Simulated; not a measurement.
# CrSiB3: what a guessed cell relaxes into

Where does this trial cell of CrSiB3 go when cell and atoms are let free?

Method: DFT PBE, scalar-relativistic, plane waves, PAW.

### Step 1. The structure to begin with

It takes space group Pm-3m (No. 221, cubic). Conventional cell: a = 3.558 Å, b = 3.558 Å, c = 3.558 Å, α = 90.00°, β = 90.00°, γ = 90.00°. Cr (site symmetry m-3m) is surrounded by 12 B at 2.52 Å. Si (site symmetry m-3m) has 6 B at 1.78 Å as nearest neighbours. Around B (site symmetry 4/mmm) lie 2 Si at 1.78 Å and 4 Cr at 2.52 Å and 8 B at 2.52 Å.

Coordinates:

```xyz
5
Lattice="3.5581 0.0000 0.0000 0.0000 3.5581 0.0000 0.0000 0.0000 3.5581" Properties=species:S:1:pos:R:3 pbc="T T T"
Cr    0.0000    0.0000    0.0000
Si    1.7791    1.7791    1.7791
B     1.7791    0.0000    1.7791
B     1.7791    1.7791    0.0000
B     0.0000    1.7791    1.7791
```

A structure generator made this guess: species swapped into a database cell of RbHgF3 (Pm-3m, No. 221), with Cr on the Rb sites, Si on the Hg sites and B on the F sites. The dimensions are guesses.

### Step 2. The guess as it stands, on a coarse mesh

input.yaml reads:

```yaml
crystal:
  lattice:
    - [3.55811208, 0.0, 0.0]
    - [0.0, 3.55811208, 0.0]
    - [0.0, 0.0, 3.55811208]
  atoms:
    - { symbol: Cr, position: [0.0, 0.0, 0.0], spin: 3.0 }
    - { symbol: Si, position: [0.5, 0.5, 0.5] }
    - { symbol: B, position: [0.5, 0.0, 0.5] }
    - { symbol: B, position: [0.5, 0.5, 0.0] }
    - { symbol: B, position: [0.0, 0.5, 0.5] }
basis:
  ecutwfc: 420
kpoints:
  mp_grid: { grid: [6, 6, 6] }
hamiltonian:
  xc: pbe
scf:
  occupations: { method: gaussian, width: 0.1 }
  lower_state_search: "off"
output:
  forces: true
  stress: true
  eigenvalues: true
  populations: true
magnetization:
  spin_polarized: true
```

The run is started by

```bash
$ dft run input.yaml --threads 1 --pin off --max-ram 2560MiB --backend cpu --events-out ev --progress --plain --runs-dir out
```

Log (excerpt; [...] marks lines left out):

```text
[...]
SCF converged after 12 iterations
Magnetization: 2.9374 μB (14.9687 up, 12.0313 down)
Absolute magnetization: 3.2135 μB (∫|ρ↑−ρ↓|, with the PAW one-centre terms)
Spin contamination: 0.2019 ħ² per cell (⟨S²⟩ above its minimum at these occupations)
Per-site moments (μB) at R_I (Å): [(2.7706966556861277, 1.0378356367457808), (0.013637474606710479, 0.7338606165), (-0.01580651039018902, 0.7338606165), (-0.01580651039018924, 0.7338606165), (-0.01580651039018928, 0.7338606165)]
Free energy (F): -4471.346873 eV
[...]
E sigma→0 (E₀):  -4471.339527 eV
Entropy (-TS):   -0.014691 eV (-2.938 meV/atom)
Fermi energy:    13.341818 eV
[...]
--- Forces (eV/Å), atoms counted from 1 ---
  atom   1  Cr    -0.00000000     0.00000000    -0.00000000
  atom   2  Si     0.00000000    -0.00000000    -0.00000000
  atom   3  B      0.00000000    -0.00000000     0.00000000
  atom   4  B      0.00000000     0.00000000     0.00000000
  atom   5  B      0.00000000     0.00000000    -0.00000000
[...]
--- Stress (GPa, compression-positive) ---
       54.986061      -0.000000       0.000000
       -0.000000      54.986061       0.000000
        0.000000       0.000000      54.986061
  P = ⅓ Tr σ = 54.9861 GPa (549.861 kbar)
--- Band table (eV; the first three rows and the last of 40) ---
  k-point 0 ↑: bands = ["-59.5343", "-30.9049", "-30.9049", "-30.9049", "-2.0059", "6.5421", "6.5421", "6.5421", "8.1341", "8.1341", "11.9338", "11.9338", "11.9338", "13.5156", "13.5156", "13.8353", "16.1741", "16.1741", "16.1741", "16.8758"]
[...]
--- Löwdin populations: 5 sites ---
  site symbol       q [e]    m [muB]
     0     Cr     13.1637     3.0456
     1     Si      3.1399     0.0620
     2      B      3.4910    -0.0549
     3      B      3.4910    -0.0549
     4      B      3.4910    -0.0549
  spilling = 0.008271 (of n_electrons = 27.000000)
```

Run time: 3.6 s. Hardware: 1 thread of Arm Neoverse V1, shared host; peak memory 0.31 GiB.

Site by site:

| atom | moment in the atom's sphere (μB) | Löwdin electrons |
| --- | --- | --- |
| Cr1 | 2.77 | 13.16 |
| Si2 | 0.01 | 3.14 |
| B3 | -0.02 | 3.49 |
| B4 | -0.02 | 3.49 |
| B5 | -0.02 | 3.49 |

The Löwdin counts miss 0.22 of the 27 electrons, which the atomic orbitals do not span, so they are no charges.

From the probe: pressure 55.0 GPa, largest force 0.00 eV/Å, gap on this mesh none (metal). A cheap, loose relaxation comes first.

### Step 3. Coarse relaxation

input.yaml, as its differences from that of step 2:

```diff
@@ -27 +27,6 @@
   spin_polarized: true
+relax:
+  adjacent_minimum: "off"
+  f_tol: 0.04
+  max_steps: 70
+  cell: { stress_tol: 0.4 }
```

The run is started by

```bash
$ dft run input.yaml --threads 1 --pin off --max-ram 2560MiB --backend cpu --events-out ev --progress --plain --runs-dir out
```

Log:

```text
Warning: RAYON_NUM_THREADS=1 ignored (pool sized by the plan → 1); use --threads N
Engine: dft, aarch64-unknown-linux-gnu
Pseudopotentials: kind: paw
Pseudopotential: Cr, paw, valence charge 14, recommended cutoff 420 eV (normal), Cr.paw
Pseudopotential: Si, paw, valence charge 4, recommended cutoff 420 eV (normal), Si.paw
Pseudopotential: B, paw, valence charge 3, recommended cutoff 420 eV (normal), B.paw
Functional definition: PBE
  parameter kappa = 0.804
  parameter beta = 0.06672455060314922
  exchange = pbe_x(kappa = kappa, mu = beta*pi^2/3)
  correlation = pbe_c(beta = beta)
Crystal: 5 atoms, lattice volume = 45.046 Å³
Basis set: ecut = 420 eV, 895 PW (Γ), exchange–correlation on 48×48×48 points (8 copies of the dense FFT grid, shifted against one another)
Bands: 20, of which v1, the nominal top of the filled ones, is band 14 counted from 1 (13 counted from 0)
Symmetry: 48 space group operations
Space group: Pm-3m (ITA 221), of the structure as read, at distance tolerance 3.6e-5 Å
Magnetic group: BNS 221.92 (UNI 1594), of the structure as read, at distance tolerance 3.6e-5 Å
k-points: 20 of 216
Non-local potential: Cr, projectors of the file, l = 0: 3, l = 1: 2, l = 2: 3, l = 3: 1
Non-local potential: Si, projectors of the file, l = 0: 2, l = 1: 2, l = 2: 2
Non-local potential: B, projectors of the file, l = 0: 2, l = 1: 2, l = 2: 1
PAW form: soft (Blöchl's): semilocal exchange-correlation on the pseudo side does not see the compensation charge
PAW one-centre angular grid: Cr, 590 points (default); XC on 64 Gauss nodes
PAW one-centre angular grid: Si, 110 points (default); XC on 64 Gauss nodes
PAW one-centre angular grid: B, 110 points (default); XC on 64 Gauss nodes
Initial density: superposition of atomic densities (chi_scale 0.1, normalization cell)
Starting moments: Σ|m| = 3 μB on 1 of 5 sites
Initial wavefunctions: pseudopotential atomic-orbital guess
Functional: x = pbe(κ = 0.804, μ = 0.2195149727645171), c = pbe(β = 0.06672455060314922)
SCF iter   1: F=—  HF=-4484.793208 eV  |F-HF|=—  |Δ(HF+E_count)|=         —  Δρ=3.02e-1 (↑3.02e-1 ↓1.10e-1)  dr2=1.16e2  dr2_m=4.96e0  M=0.493 μB ∫|m|=0.505 μB  β_m=0.30  ethr=3.10e-3  ⟨swp⟩=6.3  Hψ=4118  notcnv=0
preconditioner: auto → Kerker (q_TF=auto, 2.505 Å⁻¹)  [metal: Δε(μ)=0.087 eV  Ē_g=9.657 eV  σ=0.100 eV  W_gap=0.45  n_scr=18 (ndim 8)  ℏωp=24.1 eV  f_vac=0.000  D(μ)=1.43/eV (n_scr^D=6)]
spin=Collinear: Kerker preconditioning applied to the charge; magnetization (m = ρ↑ − ρ↓) channel mixes plain (no charge-response kernel on spin).
SCF iter   2: F=—  HF=-4473.188471 eV  |F-HF|=—  |Δ(HF+E_count)|=    1.16e1  Δρ=1.31e-1 (↑1.31e-1 ↓5.00e-2)  dr2=1.13e1  dr2_m=7.24e-1  M=2.967 μB ∫|m|=3.346 μB  β_m=0.30  ethr=3.10e-3  ⟨swp⟩=4.0  Hψ=2350  notcnv=0  defer=64
SCF iter   3: F=—  HF=-4471.771727 eV  |F-HF|=—  |Δ(HF+E_count)|=    1.42e0  Δρ=2.79e-2 (↑2.79e-2 ↓2.53e-2)  dr2=2.61e0  dr2_m=1.08e-2  M=2.658 μB ∫|m|=2.855 μB  β_m=0.30  ethr=3.10e-3  ⟨swp⟩=2.8  Hψ=1955  notcnv=0  defer=50
SCF iter   4: F=—  HF=-4471.398664 eV  |F-HF|=—  |Δ(HF+E_count)|=   3.73e-1  Δρ=4.12e-2 (↑4.12e-2 ↓7.83e-3)  dr2=9.38e-1  dr2_m=1.31e-1  M=2.958 μB ∫|m|=3.227 μB  β_m=0.30  ethr=3.10e-3  ⟨swp⟩=2.9  Hψ=1537  notcnv=0  defer=48
Mixer restart at iter 4: flushing history
spin-set hold released at iteration 4 (the charge has settled, or the pull on large starting moments outlasts its swing): the magnetisation degrees of freedom join the quasi-Newton model from the next iteration; the mixer history was flushed
SCF iter   5: F=—  HF=-4471.360755 eV  |F-HF|=—  |Δ(HF+E_count)|=   3.79e-2  Δρ=8.80e-3 (↑8.53e-3 ↓8.80e-3)  dr2=2.44e-1  dr2_m=2.99e-3  M=2.846 μB ∫|m|=3.043 μB  β_m=0.27  ethr=3.10e-3  ⟨swp⟩=2.1  Hψ=1308  notcnv=0  defer=47
SCF iter   6: F=—  HF=-4471.341605 eV  |F-HF|=—  |Δ(HF+E_count)|=   1.92e-2  Δρ=1.12e-2 (↑1.12e-2 ↓4.09e-3)  dr2=4.07e-2  dr2_m=1.76e-2  M=2.927 μB ∫|m|=3.145 μB  β_m=0.55  ethr=9.03e-4  ⟨swp⟩=2.0  Hψ=1070  notcnv=0  defer=49
SCF iter   7: F=—  HF=-4471.346874 eV  |F-HF|=—  |Δ(HF+E_count)|=   5.27e-3  Δρ=3.09e-3 (↑3.09e-3 ↓1.46e-3)  dr2=4.79e-3  dr2_m=1.09e-3  M=2.942 μB ∫|m|=3.191 μB  β_m=0.58  ethr=1.51e-4  ⟨swp⟩=1.9  Hψ=1119  notcnv=0  defer=50
SCF iter   8: F=—  HF=-4471.346782 eV  |F-HF|=—  |Δ(HF+E_count)|=   9.25e-5  Δρ=1.02e-3 (↑1.02e-3 ↓6.66e-4)  dr2=1.25e-3  dr2_m=1.50e-4  M=2.939 μB ∫|m|=3.202 μB  β_m=0.79  ethr=1.77e-5  ⟨swp⟩=2.3  Hψ=1250  notcnv=0  defer=50
SCF iter   9: F=—  HF=-4471.346786 eV  |F-HF|=—  |Δ(HF+E_count)|=   4.66e-6  Δρ=1.73e-4 (↑1.73e-4 ↓1.27e-4)  dr2=1.14e-5  dr2_m=6.34e-6  M=2.938 μB ∫|m|=3.208 μB  β_m=0.83  ethr=4.63e-6  ⟨swp⟩=1.3  Hψ=787  notcnv=0  defer=50
SCF iter  10: F=—  HF=-4471.346872 eV  |F-HF|=—  |Δ(HF+E_count)|=   8.62e-5  Δρ=1.73e-4 (↑1.73e-4 ↓5.00e-5)  dr2=1.09e-5  dr2_m=4.72e-6  M=2.938 μB ∫|m|=3.210 μB  β_m=0.92  ethr=4.21e-8  ⟨swp⟩=2.0  Hψ=1177  notcnv=0  defer=50
SCF iter  11: F=—  HF=-4471.346873 eV  |F-HF|=—  |Δ(HF+E_count)|=   3.81e-7  Δρ=2.55e-5 (↑2.55e-5 ↓7.47e-6)  dr2=2.09e-7  dr2_m=1.03e-7  M=2.937 μB ∫|m|=3.210 μB  β_m=0.87  ethr=4.04e-8  ⟨swp⟩=1.4  Hψ=795  notcnv=0  defer=50
SCF iter  12: F=-4471.346873 eV  HF=-4471.346873 eV  |F-HF|=1.22e-9  |Δ(HF+E_count)|=   3.96e-9  Δρ=2.66e-6 (↑2.66e-6 ↓2.30e-6)  dr2=3.90e-9  dr2_m=1.62e-9  M=2.937 μB ∫|m|=3.210 μB  ethr=3.70e-10  ⟨swp⟩=7.1  Hψ=3204  notcnv=0
SCF 1 converged in 12 iterations: F = -4471.346873 eV  dr2 = 3.90e-9
relax step   1: F+E_penalty+E_count = -4471.34687277 eV  Δ(F+E_penalty+E_count) = +0.000e0 eV  max|allowed force component| = 7.994e-30 eV/Å  Δτ_max = 0.0000 Å  P = +54.986 GPa  Ω = 45.046 Å³  (12 SCF iters, dr2 threshold 1.00e-7 eV, accepted)
[... from here on, the SCF cycles and remarks between the steps are left out ...]
relax step   2: F+E_penalty+E_count = -4472.71843324 eV  Δ(F+E_penalty+E_count) = -1.372e0 eV  max|allowed force component| = 2.104e-30 eV/Å  Δτ_max = 0.0000 Å  P = +25.801 GPa  Ω = 50.687 Å³  energy of the carried Pulay correction = -5.330e-3 eV  (9 SCF iters, dr2 threshold 5.00e-7 eV, accepted)
relax step   3: F+E_penalty+E_count = -4473.30673631 eV  Δ(F+E_penalty+E_count) = -5.883e-1 eV  max|allowed force component| = 5.062e-31 eV/Å  Δτ_max = 0.0000 Å  P = +6.042 GPa  Ω = 56.977 Å³  energy of the carried Pulay correction = -1.058e-2 eV  (10 SCF iters, dr2 threshold 5.00e-7 eV, accepted)
relax step   4: F+E_penalty+E_count = -4473.35273819 eV  Δ(F+E_penalty+E_count) = -4.600e-2 eV  max|allowed force component| = 5.982e-31 eV/Å  Δτ_max = 0.0000 Å  P = +0.946 GPa  Ω = 59.222 Å³  energy of the carried Pulay correction = -1.231e-2 eV  (7 SCF iters, dr2 threshold 5.00e-7 eV, accepted)
relax step   5: F+E_penalty+E_count = -4473.35377986 eV  Δ(F+E_penalty+E_count) = -1.042e-3 eV  max|allowed force component| = 3.681e-30 eV/Å  Δτ_max = 0.0000 Å  P = +0.020 GPa  Ω = 59.686 Å³  energy of the carried Pulay correction = -1.265e-2 eV  (6 SCF iters, dr2 threshold 5.00e-7 eV, accepted)
relax step   6: F+E_penalty+E_count = -4473.41162841 eV  Δ(F+E_penalty+E_count) = -5.785e-2 eV  max|allowed force component| = 3.602e-30 eV/Å  Δτ_max = 0.0000 Å  P = +1.354 GPa  Ω = 59.686 Å³  stress off target by 1.35e0 GPa  SCF on the basis re-selected at this cell (its energy is not comparable with the rows above)  (7 SCF iters)
relax step   7: F+E_penalty+E_count = -4473.41432999 eV  Δ(F+E_penalty+E_count) = -2.702e-3 eV  max|allowed force component| = 1.154e-30 eV/Å  Δτ_max = 0.0000 Å  P = +0.119 GPa  Ω = 60.399 Å³  energy of the carried Pulay correction = -5.485e-4 eV  (7 SCF iters, dr2 threshold 5.00e-7 eV, accepted)
relax step   8: F+E_penalty+E_count = -4473.41487008 eV  Δ(F+E_penalty+E_count) = -5.401e-4 eV  max|allowed force component| = 1.669e-30 eV/Å  Δτ_max = 0.0000 Å  P = +0.117 GPa  Ω = 60.399 Å³  stress off target by 1.17e-1 GPa  SCF on the basis re-selected at this cell (its energy is not comparable with the rows above)  (5 SCF iters)
basis re-selected at this cell: Δ(F+E_penalty+E_count) = -5.401e-4 eV, ΔP = -0.002 GPa vs the last step (what re-selecting the basis moved, of the pressure what is left beyond the Pulay correction that the steps carried, after the strain that the cell walked since its last selection, with what the two solves' SCF thresholds leave and, on support functions, any second-order correction that the steps lacked; it is no measure of the basis error at this ecutwfc). This SCF's stress stands 1.17e-1 GPa from its target on what of the cell is left free (relax.cell.stress_tol is 4.00e-1 GPa) and its largest allowed force component is 1.67e-30 eV/Å (relax.f_tol is 4.00e-2 eV/Å): within both
SCF converged after 5 iterations
Magnetization: 3.5377 μB (15.2688 up, 11.7312 down)
Absolute magnetization: 3.9971 μB (∫|ρ↑−ρ↓|, with the PAW one-centre terms)
Spin contamination: 0.2863 ħ² per cell (⟨S²⟩ above its minimum at these occupations)
Per-site moments (μB) at R_I (Å): [(3.464532802290255, 1.1444172454257393), (0.014397958831015243, 0.8092251947473696), (-0.035636038587639224, 0.8092251947473696), (-0.03563603858763951, 0.8092251947473696), (-0.035636038587638946, 0.8092251947473696)]
Free energy (F): -4473.414870 eV
Harris-Foulkes:  -4473.414870 eV  (|F-HF|=3.00e-11)
Internal energy: -4473.403430 eV  (E = F + TS)
E sigma→0 (E₀):  -4473.409150 eV
Entropy (-TS):   -0.011440 eV (-2.288 meV/atom)
Fermi energy:    9.021723 eV
--- Per-component energies (eV) ---
  E_band       = -232.253555
  E_kinetic    = 512.443237
  E_local      = -2003.459502  (includes V_loc(G=0)·N_el)
  E_nonlocal   = 153.293272
  E_hartree    = 846.462977
  E_xc         = -284.744469
  E_vxc        = -330.583605  (∫ρ·V_xc dr)
  E_paw        = -1948.438383  (= ΣΔE_a)
  E_vpaw       = -256.872827  (= ΣTr[D̂ρ^β])
  E_aug_tail   = 0.000397  (compensation charges beyond the density's cutoff)
  E_ewald      = -1748.960958
  E_smearing   = -0.011440  (= −TS)
  E_closure    = -0.000000  (closes the sum)
  Σ components = -4473.414870   (vs F -4473.414870, Δ=0.00e0)
--- Forces (eV/Å), atoms counted from 1 ---
  atom   1  Cr    -0.00000000     0.00000000    -0.00000000
  atom   2  Si    -0.00000000     0.00000000     0.00000000
  atom   3  B     -0.00000000    -0.00000000    -0.00000000
  atom   4  B      0.00000000    -0.00000000    -0.00000000
  atom   5  B     -0.00000000     0.00000000     0.00000000
  max |Σ_I F_I| component: 2.17e-30 eV/Å
--- Stress (GPa, compression-positive) ---
        0.116678      -0.000000      -0.000000
       -0.000000       0.116678      -0.000000
       -0.000000      -0.000000       0.116678
  P = ⅓ Tr σ = 0.1167 GPa (1.167 kbar)
--- Band table (eV; the first three rows and the last of 40) ---
  k-point 0 ↑: bands = ["-63.5268", "-34.8960", "-34.8960", "-34.8960", "-3.9391", "3.7564", "3.7564", "3.7564", "4.6442", "4.6442", "8.0460", "8.0460", "8.0460", "8.5640", "8.7367", "8.7367", "11.8051", "11.8051", "11.8051", "11.9298"]
  k-point 1 ↑: bands = ["-63.5268", "-34.8969", "-34.8959", "-34.8959", "-3.7511", "2.2518", "3.8545", "3.8545", "4.8154", "5.7753", "7.9968", "7.9968", "8.0634", "8.3052", "8.7021", "9.5423", "11.0383", "11.0383", "11.5118", "11.8729"]
  k-point 2 ↑: bands = ["-63.5267", "-34.8987", "-34.8957", "-34.8957", "-3.2620", "0.6180", "4.0696", "4.0696", "5.2974", "6.8377", "7.3814", "8.0287", "8.0287", "8.0986", "8.5705", "9.6553", "9.6553", "10.3038", "11.9639", "12.2354"]
  k-point 19 ↓: bands = ["-59.9445", "-31.3638", "-31.3638", "-31.3638", "-1.0428", "1.4704", "1.4704", "1.4704", "5.3279", "5.3279", "5.3279", "11.1356", "11.1356", "11.7067", "11.7067", "11.7622", "11.7622", "11.7622", "11.8117", "14.6230"]
--- Relaxed structure (6 steps of the walk, 6 accepted, 2 SCFs on fresh bases) ---
  F+E_penalty+E_count = -4473.41487008 eV   max|allowed force component| = 1.669e-30 eV/Å   (the final SCF, on the basis selected at the relaxed cell)
  cell:  # Å, volume = 60.3985 Å³
    - [3.9235160957448225, -1.0271626370065257e-33, 3.2098832406453924e-35]
    - [-1.0271626370065257e-33, 3.9235160957448225, 0.0]
    - [-9.950638046000717e-34, 0.0, 3.9235160957448225]
  atoms:
    - { symbol: Cr, position: [9.9595263386771e-34, -2.8868192286021886e-35, -2.1651144214513167e-35] }
    - { symbol: Si, position: [0.5, 0.5, 0.5] }
    - { symbol: B, position: [0.5, 2.2372849021666476e-34, 0.5] }
    - { symbol: B, position: [0.5, 0.5, -9.382162492956643e-35] }
    - { symbol: B, position: [-3.0311601900321282e-34, 0.5, 0.5] }
--- Löwdin populations: 5 sites ---
  site symbol       q [e]    m [muB]
     0     Cr     13.1176     3.7763
     1     Si      3.2883     0.0581
     2      B      3.4630    -0.0980
     3      B      3.4630    -0.0980
     4      B      3.4630    -0.0980
  spilling = 0.007598 (of n_electrons = 27.000000)
```

Wall time 25 s (1 thread of Arm Neoverse V1, shared host); peak memory 0.34 GiB.

The steps of the relaxation:

| step | energy from step 1 (eV/cell) | largest force component (eV/Å) | pressure (GPa) | volume (Å³) |
| --- | --- | --- | --- | --- |
| 1 | 0.0000 | 0.0000 | 54.99 | 45.05 |
| 2 | -1.3716 | 0.0000 | 25.80 | 50.69 |
| 3 | -1.9599 | 0.0000 | 6.04 | 56.98 |
| 4 | -2.0059 | 0.0000 | 0.95 | 59.22 |
| 5 | -2.0069 | 0.0000 | 0.02 | 59.69 |
| 6 | -2.0648 | 0.0000 | 1.35 | 59.69 |
| 7 | -2.0675 | 0.0000 | 0.12 | 60.40 |
| 8 | -2.0680 | 0.0000 | 0.12 | 60.40 |

Step 1 is the start. Steps 6, 8 each repeat the geometry before them on a plane-wave basis chosen anew, so the energy can jump there without any move.

|  | before | after | change |
| --- | --- | --- | --- |
| a (Å) | 3.558 | 3.924 | +10.3 % |
| b (Å) | 3.558 | 3.924 | +10.3 % |
| c (Å) | 3.558 | 3.924 | +10.3 % |
| volume (Å³/atom) | 9.01 | 12.08 | +34.1 % |
| shortest distance (Å) | 1.779 | 1.962 | +10.3 % |
| space group (0.01 Å) | Pm-3m | Pm-3m | same |

Forces and stress were held to the start's 48 operations: a distortion of lower symmetry was not tested.

By site:

| atom | moment in the atom's sphere (μB) | Löwdin electrons |
| --- | --- | --- |
| Cr1 | 3.46 | 13.12 |
| Si2 | 0.01 | 3.29 |
| B3 | -0.04 | 3.46 |
| B4 | -0.04 | 3.46 |
| B5 | -0.04 | 3.46 |

The Löwdin counts miss 0.21 of the 27 electrons, which the atomic orbitals do not span, so they are no charges.

### Step 4. Full relaxation

The end of the coarse run is made exact in the group found at a tolerance of 0.06 Å and reduced to its primitive cell.

input.yaml reads:

```yaml
crystal:
  lattice:
    - [3.9235160957, 0.0, 0.0]
    - [0.0, 3.9235160957, 0.0]
    - [0.0, 0.0, 3.9235160957]
  atoms:
    - { symbol: Cr, position: [0.0, 0.0, 0.0], spin: 3.81 }
    - { symbol: Si, position: [0.5, 0.5, 0.5] }
    - { symbol: B, position: [0.5, 0.0, 0.5] }
    - { symbol: B, position: [0.5, 0.5, 0.0] }
    - { symbol: B, position: [0.0, 0.5, 0.5] }
basis:
  ecutwfc: 420
kpoints:
  mp_grid: { grid: [10, 10, 10] }
hamiltonian:
  xc: pbe
scf:
  occupations: { method: gaussian, width: 0.1 }
output:
  forces: true
  stress: true
  eigenvalues: true
  populations: true
magnetization:
  spin_polarized: true
relax:
  adjacent_minimum: "off"
  f_tol: 0.01
  max_steps: 80
  cell: { stress_tol: 0.05 }
```

The run is started by

```bash
$ dft run input.yaml --threads 1 --pin off --max-ram 2560MiB --backend cpu --events-out ev --progress --plain --runs-dir out
```

Log (excerpt; [...] marks lines left out):

```text
Warning: RAYON_NUM_THREADS=1 ignored (pool sized by the plan → 1); use --threads N
[...]
[... 5 set-up lines as earlier in the session ...]
[...]
Crystal: 5 atoms, lattice volume = 60.399 Å³
Basis set: ecut = 420 eV, 1189 PW (Γ), exchange–correlation on 54×54×54 points (8 copies of the dense FFT grid, shifted against one another)
Bands: 21, of which v1, the nominal top of the filled ones, is band 14 counted from 1 (13 counted from 0)
[... 1 set-up line as earlier in the session ...]
Space group: Pm-3m (ITA 221), of the structure as read, at distance tolerance 3.9e-5 Å
Magnetic group: BNS 221.92 (UNI 1594), of the structure as read, at distance tolerance 3.9e-5 Å
[...]
--- Relaxed structure (3 steps of the walk, 3 accepted, 1 SCFs on fresh bases) ---
  F+E_penalty+E_count = -4473.38987616 eV   max|allowed force component| = 6.048e-31 eV/Å   (the final SCF, on the basis selected at the relaxed cell)
  cell:  # Å, volume = 60.6480 Å³
    - [3.9289113500652473, 0.0, 6.419766481290786e-35]
    - [-2.0543252740130515e-33, 3.9289113500652473, -2.8086478355647186e-35]
    - [1.6049416203226965e-35, -2.8086478355647186e-35, 3.9289113500652473]
  atoms:
    - { symbol: Cr, position: [2.0043791710762451e-35, 3.681512763191032e-36, 4.704155197403829e-36] }
    - { symbol: Si, position: [0.5, 0.5, 0.5] }
    - { symbol: B, position: [0.5, -4.499626710571985e-36, 0.5] }
    - { symbol: B, position: [0.5, 0.5, -4.499626710567706e-36] }
    - { symbol: B, position: [-1.4726051052790333e-35, 0.5, 0.5] }
--- Löwdin populations: 5 sites ---
  site symbol       q [e]    m [muB]
     0     Cr     13.1141     3.8289
     1     Si      3.2917     0.0603
     2      B      3.4634    -0.1108
     3      B      3.4634    -0.1108
     4      B      3.4634    -0.1108
  spilling = 0.007553 (of n_electrons = 27.000000)
```

It took 46 s on 1 thread of Arm Neoverse V1, shared host; peak memory 0.42 GiB.

Relaxation path:

| step | energy from step 1 (eV/cell) | largest force component (eV/Å) | pressure (GPa) | volume (Å³) |
| --- | --- | --- | --- | --- |
| 1 | 0.0000 | 0.0000 | 0.43 | 60.40 |
| 2 | -0.0002 | 0.0000 | 0.20 | 60.53 |
| 3 | -0.0002 | 0.0000 | 0.00 | 60.65 |
| 4 | -0.0003 | 0.0000 | 0.01 | 60.65 |

Step 1 is the start. Step 4 repeats the geometry before it on a plane-wave basis chosen anew for that cell, so its energy need not be comparable with the rows above.

|  | before | after | change |
| --- | --- | --- | --- |
| a (Å) | 3.924 | 3.929 | +0.1 % |
| b (Å) | 3.924 | 3.929 | +0.1 % |
| c (Å) | 3.924 | 3.929 | +0.1 % |
| volume (Å³/atom) | 12.08 | 12.13 | +0.4 % |
| shortest distance (Å) | 1.962 | 1.964 | +0.1 % |
| space group (0.01 Å) | Pm-3m | Pm-3m | same |

The run keeps the 48 symmetry operations of the start, so it could not have lowered the symmetry.

Site by site:

| atom | moment in the atom's sphere (μB) | Löwdin electrons |
| --- | --- | --- |
| Cr1 | 3.51 | 13.11 |
| Si2 | 0.01 | 3.29 |
| B3 | -0.04 | 3.46 |
| B4 | -0.04 | 3.46 |
| B5 | -0.04 | 3.46 |

The Löwdin counts miss 0.20 of the 27 electrons, which the atomic orbitals do not span, so they are no charges.

[end of part 1 of 2]
